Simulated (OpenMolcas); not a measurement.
# Zr³⁺ among point charges: CASSCF levels and susceptibility

Aim: the splitting of the states of Zr³⁺ in the field of 6 point charges, its lowest levels with spin-orbit coupling and its magnetic susceptibility.

Program: OpenMolcas 26.06. Level of theory: state-averaged CASSCF, spin-orbit coupling by RASSI with atomic mean-field integrals. These are calculated values, not measurements, unless marked.

1 further run of the same task is left out (it didn't finish).

**1. Starting point**

- Species: Zr³⁺ (zirconium, Z = 40, 37 electrons)
- Basis: ANO-RCC-VDZP [6s5p3d1f], 43 functions
- Scalar Hamiltonian: DKH2, point nucleus
- Inactive shells: 1s 2s 2p 3s 3p 3d 4s 4p
- Active space: 1 electron in 5 orbitals (4d)
- Some configurations of this space: 4d
- Orbitals: optimised for each spin and parity, averaged over all roots

Outer shells as boxes (Hund's rule):

4d
```
4d [↑ ][  ][  ][  ][  ]
```

The ion sits among 6 point charges of -1.7 e arranged as a trigonal antiprism (D3d), 1.97 Å from the ion, with a polar angle of 50.9° against the regular 54.74°. The active orbitals were held to one l.

Each step is its own input file, run in one work folder so that later steps find the files of earlier ones. Labels, J, g values, rates, χT and fits are worked out afterwards by a script from the matrices that RASSI stores. The input lists half of the charges; inversion (Group=XYZ) makes the rest.

**2. Basis and integrals**

a.inp reads:

```
&GATEWAY
Coord
1

Zr 0.0 0.0 0.0
Basis=ANO-RCC-VDZP
Group=XYZ
NoMove
AngMom=0.0 0.0 0.0
AMFI
XField
3 Angstrom 0
0.000000 1.528901 1.242321 -1.700000
1.324067 -0.764450 1.242321 -1.700000
1.324067 0.764450 -1.242321 -1.700000
&SEWARD
```

Launch:

```
$ OMP_NUM_THREADS=1 MOLCAS_MEM=1689 MOLCAS_PROJECT=a pymolcas a.inp > a.log
```

The log of the run:

```text
Basis set label: ZR.ANO-RCC...6S5P3D1F.

      Electronic valence basis set:
      ------------------
      Associated Effective Charge  40.000000 au
      Associated Actual Charge     40.000000 au
      Nuclear Model: Point charge

      Shell  nPrim  nBasis  Cartesian Spherical Contaminant
         s      21       6        X
         p      18       5        X
         d      13       3                 X
         f       6       1                 X
                  Relativistic Douglas-Kroll-Hess integrals:
                    - DKH order of Hamiltonian: 2
                    - DKH order of Properties : 0
                  Atomic mean-field integrals
```

**3. CASSCF: doublets of even parity, 5 roots**

a.inp reads:

```
&RASSCF
FileOrb=start.orb
Symmetry=1
Spin=2
nActEl=1 0 0
Inactive=9 9
Ras2=5 0
CIRoot=5 5 1
SDav=5
CIMx=300
Iter=120 100
PrWF=0.3
OrbListing=Nothing
MaxOrb=0
SupSym
1
15 4 5 6 7 8 10 11 12 13 14 17 18 19 20 21
0
>>> COPY $Project.JobIph JOB001
```

start.orb holds the contracted functions of the basis, ordered by shell, or the orbitals of the step before.

The log of the run, cut to the lines that bear on the results:

```text
[...]
      Number of active orbitals                  5
[...]
      Spin quantum number                      0.5
[...]
      Active orbitals                            5   0
[...]
      Number of CSFs                             5
      Number of root(s) required                 5
[...]
      Convergence after  7 iterations
[...]
      Natural orbitals and occupation numbers for root  1
      sym 1:  -0.000000   0.000000   0.000000   0.000000   1.000000
      Natural orbitals and occupation numbers for root  2
      sym 1:  -0.000000  -0.000000   0.000000   1.000000  -0.000000
      Natural orbitals and occupation numbers for root  3
      sym 1:   0.000000   0.000000   1.000000   0.000000   0.000000
::    RASSCF root number  1 Total energy:  -3602.64598943
::    RASSCF root number  2 Total energy:  -3602.64598942
::    RASSCF root number  3 Total energy:  -3602.61342969
::    RASSCF root number  4 Total energy:  -3602.51657506
::    RASSCF root number  5 Total energy:  -3602.51657498
```

**4. State interaction with spin-orbit coupling**

a.inp reads:

```
&RASSI
NrOfJobIphs=1 5
1 2 3 4 5
IphNames
JOB001
EJob
SpinOrbit
DIPRint=1.0
SOCoupling=1000.0
Subsets=2
Property=9
'ANGMOM' 1 'ANGMOM' 2 'ANGMOM' 3 'MLTPL  1' 1 'MLTPL  1' 2 'MLTPL  1' 3
'AMFI' 1 'AMFI' 2 'AMFI' 3
SOProperty=3
'ANGMOM' 1 'ANGMOM' 2 'ANGMOM' 3
```

The log of the run, cut to the lines that bear on the results:

```text
SPIN-FREE ENERGIES:
  (Shifted by EMIN (a.u.) =      -3602.6459894302)
 SF State       Relative EMIN(au)   Rel lowest level(eV)    D:o, cm**(-1)      L_eff
     1             0.0000000000        0.0000000000              0.0000         1.9
     2             0.0000000121        0.0000003299              0.0027         1.9
     3             0.0325597392        0.8859956404           7146.0368         2.0
     4             0.1294143736        3.5215445052          28403.1719         1.9
     5             0.1294144493        3.5215465666          28403.1886         1.9
     Dipole printing threshold changed to   1.00000000E+00
Eigenvalues of complex Hamiltonian:
   -----------------------------------
  (Shifted by EMIN (a.u.) =      -3602.6459894302)
 SO State       Relative EMIN(au)   Rel lowest level(eV)    D:o, cm**(-1)     J-value
     1            -0.0010739358        0.0000000000              0.0000         1.3
     2            -0.0010739358        0.0000000000              0.0000         1.3
     3             0.0010022904        0.0564969924            455.6790         1.3
     4             0.0010022904        0.0564969924            455.6790         1.3
     5             0.0325343477        0.9145279846           7376.1656         2.0
     6             0.0325343477        0.9145279846           7376.1656         2.0
     7             0.1290321044        3.5403657139          28554.9752         1.7
     8             0.1290321044        3.5403657139          28554.9752         1.7
     9             0.1298937675        3.5638127619          28744.0884         1.7
    10             0.1298937675        3.5638127619          28744.0884         1.7
Weights of the five most important spin-orbit-free states for each spin-orbit state.
[...]
```

These steps took 1.7 s in all on 1 thread of Intel Xeon Platinum 8259CL at 2.50GHz (Skylake/Cascade Lake), shared host.

States without spin-orbit coupling:

```
state  degeneracy  E (cm-1)  free-ion L (%)
   2E           2         0         D (100)
  2A1           1      7146         D (100)
   2E           2     28403         D (100)
```

With spin-orbit coupling:

```csv
E (cm-1),Degeneracy,Label,2S+1,g
0.0,2,E3/2,2,0.00 0.00 0.81
455.7,2,E1/2,2,0.06 0.06 4.72
7376,2,E1/2,2,1.97 1.97 1.99
28555,2,E1/2,2,0.10 0.10 1.28
28744,2,E3/2,2,0.00 0.00 2.81
```

Principal g values are given for doublets only; a zero marks a field direction without first-order Zeeman splitting.

Powder χT (cm³ K/mol): 0.02 at 2 K, 0.02 at 5 K, 0.03 at 10 K, 0.04 at 20 K, 0.06 at 50 K, 0.10 at 100 K, 0.14 at 150 K, 0.19 at 200 K, 0.23 at 250 K, 0.27 at 300 K.

Orbitals of the lowest block (energies include the constant potential of the surroundings):

```csv
shell,space,energy (hartree),mean occupation,⟨r²⟩ (bohr²)
1s,inactive,-663.2195,2.000,0.00182
2s,inactive,-93.1070,2.000,0.0310
2p,inactive,-82.6589,6.000,0.0245
3s,inactive,-15.0017,2.000,0.238
3p,inactive,-11.4915,6.000,0.246
3d,inactive,-5.7096,10.000,0.245
4s,inactive,-0.7847,2.000,1.66
4p,inactive,0.2397,6.000,2.06
4d,RAS2,,1.000,5.36
```

**5. Summary of results**

| quantity | value |
| --- | --- |
| method | CASSCF |
| spin-free ground state | 2E, 2-fold in its orbital part |
| first state of the same spin within the active space | 2A1 at 7150 cm⁻¹ |
| lowest level | 2-fold E3/2, g = 0.00, 0.00, 0.81 |
| next level | 455.7 cm⁻¹ |
| χT at 300 K | 0.27 cm³ K/mol |
| effective moment at 300 K | 1.47 μB |

**Reading.** The spin-free ground state (2E) comes to 100 % from free-ion D terms and keeps the highest spin of the shell. χT at 300 K is 0.27, against 0.38 cm³ K/mol for the spin alone, so orbital moment lowers it. The field of point charges can differ much from that of real complexes. This is an electrostatic model: the charges have no orbitals.
